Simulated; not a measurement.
# EuNiGe3 (I4mm): the equilibrium volume, part 4 of 4

At what volume is EuNiGe3 (I4mm) free of pressure?

DFT r²SCAN, scalar-relativistic, plane waves, PAW (the target; the first runs use scalar-relativistic PBE). Earlier steps stand in the parts before.

**5. Stepping to 18.369 Å³/atom, shape and atoms relaxed**

Input file input.yaml:

```yaml
crystal:
  lattice:
    - [-2.1633838074, 2.1633838074, 4.9061025443]
    - [2.1633838074, -2.1633838074, 4.9061025443]
    - [2.1633838074, 2.1633838074, -4.9061025443]
  atoms:
    - { symbol: Eu, position: [0.0024030628, 0.0024030628, 0.0], spin: 7.43 }
    - { symbol: Ge, position: [0.2476433896, 0.7476433896, 0.5] }
    - { symbol: Ge, position: [0.7476433896, 0.2476433896, 0.5] }
    - { symbol: Ge, position: [0.5822149612, 0.5822149612, 0.0] }
    - { symbol: Ni, position: [0.345596197, 0.345596197, 0.0], spin: 0.05 }
basis:
  ecutwfc: 500
  ecutrho_ratio: 4
kpoints:
  mp_grid: { grid: [10, 10, 10] }
hamiltonian:
  xc: r2scan
scf:
  occupations: { method: gaussian, width: 0.05 }
output:
  forces: true
  stress: true
  eigenvalues: true
  populations: true
magnetization:
  spin_polarized: true
relax:
  f_tol: 0.01
  max_steps: 40
  cell: { stress_tol: 0.1, fix: [volume] }
```

Run with:

```sh
dft run input.yaml --threads 4 --pin off --max-ram 7168MiB --backend cpu --events-out ev --progress --plain --runs-dir out
```

The log of the run:

```text
Warning: where an SCF of this run starts from atoms to list the orders of its open shells, Eu (site 0, from 0) starts with 6.32 μB on its 4f shell and 0.68 μB on its 5d shell, in the place of the 7.43 μB that the deck gives it: its open shells can hold no more by Hund's first rule. To start from spheres of the given moment, type scf.initial_density.shell_occupations: []
Warning: RAYON_NUM_THREADS=4 ignored (pool sized by the plan → 4); use --threads N
Eu: projections on atomic orbitals take those of the free atom [Kr 4d10] 4f7 5s2 5p6 5d0 6s2, of charge +0.00 (hamiltonian.pseudopotentials.projection_atoms); the dataset's partial waves leave at most 1.0e-3 of an orbital's norm unspanned inside its sphere
Engine: dft, aarch64-unknown-linux-gnu
Pseudopotentials: kind: paw
Pseudopotential: Eu, paw, valence charge 17, recommended cutoff 500 eV (meta_gga), Eu.paw
Pseudopotential: Ge, paw, valence charge 14, recommended cutoff 500 eV (meta_gga), Ge.paw
Pseudopotential: Ni, paw, valence charge 18, recommended cutoff 500 eV (meta_gga), Ni.paw
Functional definition: r2SCAN
  parameter k0 = 0.174
  parameter k1 = 0.065
  parameter a1 = 4.9479
  exchange = r2scan_x(k0 = k0, k1 = k1, a1 = a1)
  correlation = r2scan_c
Crystal: 5 atoms, lattice volume = 91.847 Å³
Basis set: ecut = 500 eV, 2337 PW (Γ), exchange–correlation on 180×180×180 points (64 copies of the dense FFT grid, shifted against one another)
Bands: 51, of which v1, the nominal top of the filled ones, is band 39 counted from 1 (38 counted from 0)
Symmetry: 8 space group operations
Space group: I4mm (ITA 107), of the structure as read, at distance tolerance 4.5e-5 Å
Magnetic group: BNS 107.227 (UNI 887), of the structure as read, at distance tolerance 4.5e-5 Å
k-points: 102 of 1000 (time reversal used)
Non-local potential: Eu, projectors of the file, l = 0: 3, l = 1: 2, l = 2: 2, l = 3: 3
Non-local potential: Ge, projectors of the file, l = 0: 2, l = 1: 2, l = 2: 3, l = 3: 1
Non-local potential: Ni, projectors of the file, l = 0: 3, l = 1: 2, l = 2: 3, l = 3: 1
PAW form: soft (Blöchl's): semilocal exchange-correlation on the pseudo side does not see the compensation charge
PAW frozen core: Eu, regenerated for the run's functional (the file was generated under x = pbe(κ = 0.804, μ = 0.2195149727645171), c = pbe(β = 0.06672455060314922))
PAW frozen core: Ge, regenerated for the run's functional (the file was generated under x = pbe(κ = 0.804, μ = 0.2195149727645171), c = pbe(β = 0.06672455060314922))
PAW frozen core: Ni, regenerated for the run's functional (the file was generated under x = pbe(κ = 0.804, μ = 0.2195149727645171), c = pbe(β = 0.06672455060314922))
PAW one-centre angular grid: Eu, 2702 points (default); XC on 160 Gauss nodes
PAW one-centre angular grid: Ge, 590 points (default); XC on 160 Gauss nodes
PAW one-centre angular grid: Ni, 590 points (default); XC on 160 Gauss nodes
Initial density: superposition of atomic densities (chi_scale 0.1, normalization cell)
Starting moments: Σ|m| = 7.48 μB on 2 of 5 sites
Initial wavefunctions: pseudopotential atomic-orbital guess
Functional: x = r2scan, c = r2scan; τ floored in thin density (d = 2e-4 eV/Å³)
iter 1 solved again at ethr=1.73e-3 eV; its pass at ethr=3.10e-3 eV (dr2=1.33e0 eV) is discarded
SCF iter   1: F=—  HF=-27534.446513 eV  |F-HF|=—  |Δ(HF+E_count)|=         —  Δρ=3.08e-2 (↑3.08e-2 ↓2.65e-2)  dr2=1.95e0  dr2_τ=1.12e-2  dr2_m=3.34e-1  M=6.641 μB ∫|m|=6.838 μB  β_m=1.00  ethr=1.73e-3  ⟨swp⟩=3.0  Hψ=54827  notcnv=0
Mixer restart at iter 1: flushing history
preconditioner: auto → Kerker (q_TF=auto, 2.649 Å⁻¹)  [metal: Δε(μ)=0.008 eV  Ē_g=18.759 eV  σ=0.050 eV  W_gap=0.09  n_scr=32 (ndim 8)  ℏωp=31.7 eV  f_vac=0.000  D(μ)=4.04/eV (n_scr^D=32)]
spin=Collinear: Kerker preconditioning applied to the charge; magnetization (m = ρ↑ − ρ↓) channel mixes plain (no charge-response kernel on spin).
SCF iter   2: F=—  HF=-27535.193556 eV  |F-HF|=—  |Δ(HF+E_count)|=   7.47e-1  Δρ=1.30e-2 (↑1.30e-2 ↓1.24e-2)  dr2=9.31e-1  dr2_τ=4.73e-3  dr2_m=2.29e-3  M=6.551 μB ∫|m|=6.856 μB  β_m=1.00  ethr=1.73e-3  ⟨swp⟩=3.0  Hψ=20683  notcnv=0  defer=665  κ⁻¹=1.0e0(r=1)
SCF iter   3: F=—  HF=-27536.057827 eV  |F-HF|=—  |Δ(HF+E_count)|=   8.64e-1  Δρ=1.42e-2 (↑1.35e-2 ↓1.42e-2)  dr2=1.15e0  dr2_τ=1.10e-3  dr2_m=6.48e-4  M=6.557 μB ∫|m|=6.893 μB  β_m=1.00  ethr=1.21e-3  ⟨swp⟩=2.1  Hψ=13895  notcnv=0  defer=679  κ⁻¹=2.0e-1(r=2)
SCF iter   4: F=—  HF=-27536.376173 eV  |F-HF|=—  |Δ(HF+E_count)|=   3.18e-1  Δρ=1.27e-2 (↑1.17e-2 ↓1.27e-2)  dr2=9.57e-1  dr2_τ=9.39e-4  dr2_m=1.23e-3  M=6.571 μB ∫|m|=6.913 μB  β_m=1.00  ethr=1.21e-3  ⟨swp⟩=2.0  Hψ=12225  notcnv=0  defer=681  κ⁻¹=1.3e-2(r=3)
SCF iter   5: F=—  HF=-27536.526037 eV  |F-HF|=—  |Δ(HF+E_count)|=   1.50e-1  Δρ=6.24e-3 (↑6.24e-3 ↓5.71e-3)  dr2=9.43e-2  dr2_τ=3.84e-4  dr2_m=7.32e-4  M=6.721 μB ∫|m|=7.048 μB  β_m=1.00  ethr=1.21e-3  ⟨swp⟩=3.0  Hψ=19407  notcnv=0  defer=687  κ⁻¹=2.8e-4(r=4)
SCF iter   6: F=—  HF=-27536.764151 eV  |F-HF|=—  |Δ(HF+E_count)|=         —  Δρ=4.86e-3 (↑4.86e-3 ↓3.47e-3)  dr2=4.98e-2  dr2_τ=3.35e-4  dr2_m=6.31e-4  M=6.762 μB ∫|m|=7.061 μB  β_m=1.00  ethr=1.23e-4  ⟨swp⟩=2.2  Hψ=21666  notcnv=0  defer=736
Mixer restart at iter 6: flushing history
SCF iter   7: F=—  HF=-27536.807635 eV  |F-HF|=—  |Δ(HF+E_count)|=   4.35e-2  Δρ=4.06e-3 (↑4.06e-3 ↓3.98e-3)  dr2=4.62e-2  dr2_τ=2.33e-4  dr2_m=1.00e-5  M=6.768 μB ∫|m|=7.065 μB  β_m=1.00  ethr=6.47e-5  ⟨swp⟩=2.0  Hψ=12159  notcnv=0  defer=736  κ⁻¹=1.0e0(r=1)
SCF iter   8: F=—  HF=-27536.838017 eV  |F-HF|=—  |Δ(HF+E_count)|=   3.04e-2  Δρ=3.38e-3 (↑3.38e-3 ↓3.26e-3)  dr2=3.64e-2  dr2_τ=1.67e-4  dr2_m=1.63e-5  M=6.775 μB ∫|m|=7.069 μB  β_m=1.00  ethr=6.00e-5  ⟨swp⟩=2.0  Hψ=12272  notcnv=0  defer=736  κ⁻¹=1.8e-1(r=2)
SCF iter   9: F=—  HF=-27536.883552 eV  |F-HF|=—  |Δ(HF+E_count)|=   4.55e-2  Δρ=1.22e-3 (↑1.10e-3 ↓1.22e-3)  dr2=1.06e-2  dr2_τ=3.24e-5  dr2_m=2.73e-5  M=6.802 μB ∫|m|=7.079 μB  β_m=1.00  ethr=4.73e-5  ⟨swp⟩=3.0  Hψ=20829  notcnv=0  defer=736  κ⁻¹=4.4e-3(r=3)
SCF iter  10: F=—  HF=-27536.882203 eV  |F-HF|=—  |Δ(HF+E_count)|=   1.35e-3  Δρ=8.94e-4 (↑8.94e-4 ↓8.43e-4)  dr2=2.06e-3  dr2_τ=6.10e-6  dr2_m=4.75e-6  M=6.802 μB ∫|m|=7.071 μB  β_m=1.00  ethr=1.38e-5  ⟨swp⟩=2.1  Hψ=16304  notcnv=0  defer=751  κ⁻¹=2.0e-3(r=4)
SCF iter  11: F=—  HF=-27536.882743 eV  |F-HF|=—  |Δ(HF+E_count)|=   5.40e-4  Δρ=7.20e-4 (↑7.20e-4 ↓6.74e-4)  dr2=1.57e-3  dr2_τ=3.40e-6  dr2_m=3.61e-6  M=6.800 μB ∫|m|=7.070 μB  β_m=1.00  ethr=2.68e-6  ⟨swp⟩=2.0  Hψ=12000  notcnv=0  defer=755  κ⁻¹=1.1e-3(r=5)
SCF iter  12: F=—  HF=-27536.882587 eV  |F-HF|=—  |Δ(HF+E_count)|=   1.56e-4  Δρ=3.71e-4 (↑3.71e-4 ↓1.55e-4)  dr2=1.55e-4  dr2_τ=6.67e-7  dr2_m=1.54e-5  M=6.795 μB ∫|m|=7.068 μB  β_m=1.00  ethr=2.04e-6  ⟨swp⟩=2.0  Hψ=15673  notcnv=0  defer=809  κ⁻¹=2.1e-4(r=6)
SCF iter  13: F=—  HF=-27536.882701 eV  |F-HF|=—  |Δ(HF+E_count)|=   1.14e-4  Δρ=2.65e-4 (↑2.65e-4 ↓2.16e-4)  dr2=1.25e-4  dr2_τ=4.24e-7  dr2_m=8.48e-7  M=6.794 μB ∫|m|=7.067 μB  β_m=1.00  ethr=2.01e-7  ⟨swp⟩=2.0  Hψ=18172  notcnv=0  defer=819  κ⁻¹=2.1e-4(r=7)
SCF iter  14: F=—  HF=-27536.882800 eV  |F-HF|=—  |Δ(HF+E_count)|=   9.86e-5  Δρ=1.19e-4 (↑1.08e-4 ↓1.19e-4)  dr2=3.62e-5  dr2_τ=1.46e-7  dr2_m=1.55e-7  M=6.794 μB ∫|m|=7.066 μB  β_m=1.00  ethr=1.62e-7  ⟨swp⟩=2.0  Hψ=12838  notcnv=0  defer=858  κ⁻¹=1.2e-4(r=8)
SCF iter  15: F=—  HF=-27536.882822 eV  |F-HF|=—  |Δ(HF+E_count)|=   2.18e-5  Δρ=1.34e-4 (↑1.34e-4 ↓9.62e-5)  dr2=3.87e-5  dr2_τ=4.03e-8  dr2_m=1.95e-6  M=6.793 μB ∫|m|=7.065 μB  β_m=1.00  ethr=4.71e-8  ⟨swp⟩=2.0  Hψ=15838  notcnv=0  defer=861  κ⁻¹=2.2e-5(r=8)
SCF iter  16: F=—  HF=-27536.882834 eV  |F-HF|=—  |Δ(HF+E_count)|=   1.26e-5  Δρ=5.52e-5 (↑5.52e-5 ↓2.92e-5)  dr2=6.65e-6  dr2_τ=1.03e-8  dr2_m=5.81e-7  M=6.792 μB ∫|m|=7.065 μB  β_m=1.00  ethr=4.71e-8  ⟨swp⟩=2.0  Hψ=15835  notcnv=0  defer=869  κ⁻¹=7.6e-6(r=8)
SCF iter  17: F=—  HF=-27536.882838 eV  |F-HF|=—  |Δ(HF+E_count)|=   3.66e-6  Δρ=1.42e-4 (↑1.39e-4 ↓1.42e-4)  dr2=5.06e-5  dr2_τ=2.70e-8  dr2_m=6.58e-8  M=6.792 μB ∫|m|=7.065 μB  β_m=1.00  ethr=8.64e-9  ⟨swp⟩=2.3  Hψ=17983  notcnv=0  defer=880  κ⁻¹=3.4e-6(r=8)
SCF iter  18: F=—  HF=-27536.882838 eV  |F-HF|=—  |Δ(HF+E_count)|=   2.64e-7  Δρ=2.35e-5 (↑2.35e-5 ↓1.95e-5)  dr2=9.00e-7  dr2_τ=3.52e-9  dr2_m=9.56e-8  M=6.791 μB ∫|m|=7.065 μB  β_m=1.00  ethr=8.64e-9  ⟨swp⟩=2.0  Hψ=15935  notcnv=0  defer=880  κ⁻¹=3.0e-5(r=8)
SCF iter  19: F=—  HF=-27536.882839 eV  |F-HF|=—  |Δ(HF+E_count)|=   2.54e-7  Δρ=1.92e-5 (↑1.92e-5 ↓1.62e-5)  dr2=6.68e-7  dr2_τ=8.99e-10  dr2_m=1.37e-8  M=6.792 μB ∫|m|=7.065 μB  β_m=1.00  ethr=1.17e-9  ⟨swp⟩=2.0  Hψ=17856  notcnv=0  defer=878  κ⁻¹=5.4e-6(r=8)
SCF iter  20: F=—  HF=-27536.882839 eV  |F-HF|=—  |Δ(HF+E_count)|=   2.55e-7  Δρ=1.48e-5 (↑1.48e-5 ↓5.86e-6)  dr2=2.95e-7  dr2_τ=5.67e-10  dr2_m=3.58e-8  M=6.792 μB ∫|m|=7.065 μB  β_m=1.00  ethr=8.68e-10  ⟨swp⟩=2.0  Hψ=17815  notcnv=0  defer=880  κ⁻¹=2.6e-5(r=8)
SCF iter  21: F=—  HF=-27536.882839 eV  |F-HF|=—  |Δ(HF+E_count)|=   1.38e-7  Δρ=3.35e-6 (↑3.35e-6 ↓2.37e-6)  dr2=2.44e-8  dr2_τ=7.92e-11  dr2_m=2.31e-9  M=6.792 μB ∫|m|=7.065 μB  β_m=1.00  ethr=3.83e-10  ⟨swp⟩=2.0  Hψ=17452  notcnv=0  defer=878  κ⁻¹=3.6e-5(r=8)
SCF iter  22: F=—  HF=-27536.882839 eV  |F-HF|=—  |Δ(HF+E_count)|=   2.52e-8  Δρ=1.98e-6 (↑1.98e-6 ↓1.43e-6)  dr2=7.34e-9  dr2_τ=1.37e-11  dr2_m=4.81e-10  M=6.792 μB ∫|m|=7.065 μB  β_m=1.00  ethr=3.17e-11  ⟨swp⟩=2.0  Hψ=18149  notcnv=0  defer=878  κ⁻¹=2.8e-6(r=8)
SCF iter  23: F=-27536.882839 eV  HF=-27536.882839 eV  |F-HF|=7.42e-8  |Δ(HF+E_count)|=   2.02e-8  Δρ=9.07e-6 (↑9.07e-6 ↓1.03e-6)  dr2=8.25e-8  dr2_τ=4.30e-11  dr2_m=1.74e-8  M=6.792 μB ∫|m|=7.065 μB  ethr=9.53e-12  ⟨swp⟩=9.1  Hψ=45704  notcnv=0
SCF 1 converged in 23 iterations: F = -27536.882839 eV  dr2 = 8.25e-8
relax step   1: F+E_penalty+E_count = -27536.88283888 eV  Δ(F+E_penalty+E_count) = +0.000e0 eV  max|allowed force component| = 2.184e-2 eV/Å  Δτ_max = 0.0000 Å  P = +0.009 GPa  Ω = 91.847 Å³  fix = [volume]  reactions: volume +0.009 GPa  (23 SCF iters, dr2 threshold 1.00e-7 eV, accepted)
[... 19 lines left out ...]
relax step   2: F+E_penalty+E_count = -27536.88287526 eV  Δ(F+E_penalty+E_count) = -3.638e-5 eV  max|allowed force component| = 1.139e-2 eV/Å  Δτ_max = 0.0014 Å  P = +0.002 GPa  Ω = 91.847 Å³  energy of the carried Pulay correction = +1.733e-17 eV  fix = [volume]  reactions: volume +0.002 GPa  (12 SCF iters, dr2 threshold 2.98e-8 eV, accepted)
[... 15 lines left out ...]
relax step   3: F+E_penalty+E_count = -27536.88288362 eV  Δ(F+E_penalty+E_count) = -8.360e-6 eV  max|allowed force component| = 7.757e-4 eV/Å  Δτ_max = 0.0011 Å  P = -0.002 GPa  Ω = 91.847 Å³  fix = [volume]  reactions: volume -0.002 GPa  (11 SCF iters, dr2 threshold 8.11e-9 eV, accepted)
[... 21 lines left out ...]
relax step   4: F+E_penalty+E_count = -27536.88288658 eV  Δ(F+E_penalty+E_count) = -2.961e-6 eV  max|allowed force component| = 7.758e-4 eV/Å  Δτ_max = 0.0000 Å  P = -0.002 GPa  Ω = 91.847 Å³  fix = [volume]  reactions: volume -0.002 GPa  stress off target by 3.70e-3 GPa on what of the cell is left free  SCF on the basis re-selected at this cell (its energy is not comparable with the rows above)  (17 SCF iters)
basis re-selected at this cell: Δ(F+E_penalty+E_count) = -2.961e-6 eV, ΔP = -0.000 GPa vs the last step (what re-selecting the basis moved, of the pressure what is left beyond the Pulay correction that the steps carried, after the strain that the cell walked since its last selection, with what the two solves' SCF thresholds leave and, on support functions, any second-order correction that the steps lacked; it is no measure of the basis error at this ecutwfc). This SCF's stress stands 3.70e-3 GPa from its target on what of the cell is left free (relax.cell.stress_tol is 1.00e-1 GPa) and its largest allowed force component is 7.76e-4 eV/Å (relax.f_tol is 1.00e-2 eV/Å): within both
SCF converged after 17 iterations
Stability not checked: this state was not tested for a lower state beside it, because the mixer in use, unlike msr1, does not test its closes by its own steps (another_mixer; see scf.mixing.algorithm and scf.lower_state_search)
Magnetization: 6.7916 μB (41.8958 up, 35.1042 down)
Absolute magnetization: 7.0656 μB (∫|ρ↑−ρ↓|, with the PAW one-centre terms)
Spin contamination: 0.1379 ħ² per cell (⟨S²⟩ above its minimum at these occupations)
Per-site moments (μB) at R_I (Å): [(6.752252659349902, 1.3028772329442266), (-0.016819693712492534, 0.9770534507810013), (-0.01681969371249257, 0.9770534507810013), (-0.012264982298144891, 0.9573375321054378), (-0.035218938457232986, 0.9573375321054378)]
Free energy (F): -27536.882887 eV
Harris-Foulkes:  -27536.882887 eV  (|F-HF|=9.82e-11)
Internal energy: -27536.879502 eV  (E = F + TS)
E sigma→0 (E₀):  -27536.881194 eV
Entropy (-TS):   -0.003384 eV (-0.677 meV/atom)
Fermi energy:    13.342773 eV
--- Per-component energies (eV) ---
  E_band       = -644.660517
  E_kinetic    = 974.415736
  E_local      = -12583.034546  (includes V_loc(G=0)·N_el)
  E_nonlocal   = 2365.065483
  E_hartree    = 5434.555624
  E_xc         = -461.422920
  E_vxc        = -552.963332  (∫ρ·V_xc dr)
  E_paw        = -14149.462921  (= ΣΔE_a)
  E_vpaw       = -1751.128869  (= ΣTr[D̂ρ^β])
  E_aug_tail   = 0.000269  (compensation charges beyond the density's cutoff)
  E_vtau       = 33.873869  (kinetic-family band-sum trace: ∫τ·v_τ [+ j·A + Jᵃ·Aᵃ] dr)
  E_ewald      = -9113.719605
  E_core_change = -3.276622  (= ΣΔE_core)
  E_smearing   = -0.003384  (= −TS)
  E_closure    = 0.000000  (closes the sum)
  Σ components = -27536.882887   (vs F -27536.882887, Δ=0.00e0)
--- Forces (eV/Å), atoms counted from 1 ---
  atom   1  Eu     0.00000000     0.00000000    -0.00053315
  atom   2  Ge    -0.00000000     0.00000000     0.00039911
  atom   3  Ge     0.00000000     0.00000000     0.00039911
  atom   4  Ge     0.00000000    -0.00000000     0.00051025
  atom   5  Ni     0.00000000     0.00000000    -0.00077595
  max |Σ_I F_I| component: 6.44e-7 eV/Å
--- Stress (GPa, compression-positive) ---
       -0.004045       0.000000      -0.000000
        0.000000      -0.004045       0.000000
        0.000000       0.000000       0.001507
  P = ⅓ Tr σ = -0.0022 GPa (-0.022 kbar)
--- Band table (eV; the first three rows and the last of 204) ---
  k-point 0 ↑: bands = ["-93.7329", "-52.6822", "-52.6822", "-52.6191", "-29.3161", "-11.9533", "-11.9474", "-11.9215", "-11.9215", "-11.8893", "-11.8367", "-11.8263", "-11.8077", "-11.8031", "-11.8031", "-11.7888", "-11.7512", "-11.7389", "-11.7308", "-11.7308", "-7.5408", "-7.4534", "-7.4534", "0.4616", "5.9876", "6.7880", "8.8884", "8.8884", "9.1241", "10.7226", "11.0381", "11.1149", "11.7027", "11.7027", "12.5681", "12.5681", "12.9104", "12.9104", "12.9189", "12.9770", "12.9868", "13.5581", "13.8763", "13.8763", "14.6235", "16.5561", "17.5991", "18.1009", "18.1009", "18.7557", "18.7775"]
[... 3 lines left out ...]
--- Relaxed structure (3 steps of the walk, 3 accepted, 1 SCFs on fresh bases) ---
  F+E_penalty+E_count = -27536.88288658 eV   max|allowed force component| = 7.758e-4 eV/Å   (the final SCF, on the basis selected at the relaxed cell)
  cell:  # Å, volume = 91.8467 Å³
    - [-2.1631701241836585, 2.1631701241836585, 4.907071865703819]
    - [2.1631701241836585, -2.1631701241836585, 4.907071865703819]
    - [2.1631701241836585, 2.1631701241836585, -4.907071865703819]
  atoms:
    - { symbol: Eu, position: [0.002260305611776462, 0.002260305611776462, -6.274519729671033e-20] }
    - { symbol: Ge, position: [0.24753237628065194, 0.747532376280652, 0.5] }
    - { symbol: Ge, position: [0.747532376280652, 0.24753237628065194, 0.5] }
    - { symbol: Ge, position: [0.5823264196833301, 0.5823264196833301, 8.894165427485971e-20] }
    - { symbol: Ni, position: [0.3458495223435892, 0.3458495223435892, 1.3527369075646698e-19] }
--- Löwdin populations: 5 sites ---
  site symbol       q [e]    m [muB]
     0     Eu     17.0408     6.9380
     1     Ge     14.1029    -0.0377
     2     Ge     14.1029    -0.0377
     3     Ge     14.0832    -0.0363
     4     Ni     17.4335    -0.0335
  spilling = 0.003073 (of n_electrons = 77.000000)
```

Run time: 6.8 min. Hardware: 4 threads of Arm Neoverse V2, shared host; peak memory 1.4 GiB.

Relaxation path:

```
step  energy from step 1 (meV/atom)  largest force component (eV/Å)  pressure (GPa)  volume (Å³/atom)
   1                            0.0                           0.022            0.01            18.369
   2                            0.0                           0.011            0.00            18.369
   3                            0.0                           0.001            0.00            18.369
   4                            0.0                           0.001            0.00            18.369
```

Step 1 is the start. Step 4 repeats the geometry before it on a plane-wave basis chosen anew for the final cell, which leaves the energy as it was.

Read off: volume 18.369 Å³/atom, pressure 0.00 GPa, metallic, spin moments in the atoms' spheres Eu 6.75 μB.

**6. The way to zero pressure**

```
step   level      mesh       relaxed  volume (Å³/atom)  pressure (GPa)
   2     PBE     6×6×6           all            18.808            0.00
   3  r²SCAN  10×10×10  shape, atoms            18.808           -2.00
   4  r²SCAN  10×10×10  shape, atoms            18.557           -0.89
   5  r²SCAN  10×10×10  shape, atoms            18.369            0.00
```

**7. Results**

The summary covers parts 1 to 4.

| quantity | value |
| --- | --- |
| volume | 18.369 Å³/atom |
| pressure | 0.00 GPa |
| conventional cell | a = 4.326 Å, b = 4.326 Å, c = 9.814 Å, α = 90.00°, β = 90.00°, γ = 90.00° |
| gap on the mesh | none (metal) |
| spin moments in spheres | Eu 6.75 μB |

In words: No U acts on the 4f shell, so its levels can lie too near the Fermi level. Spin–orbit coupling is left out, though the cell holds Eu; it splits the 4f levels.
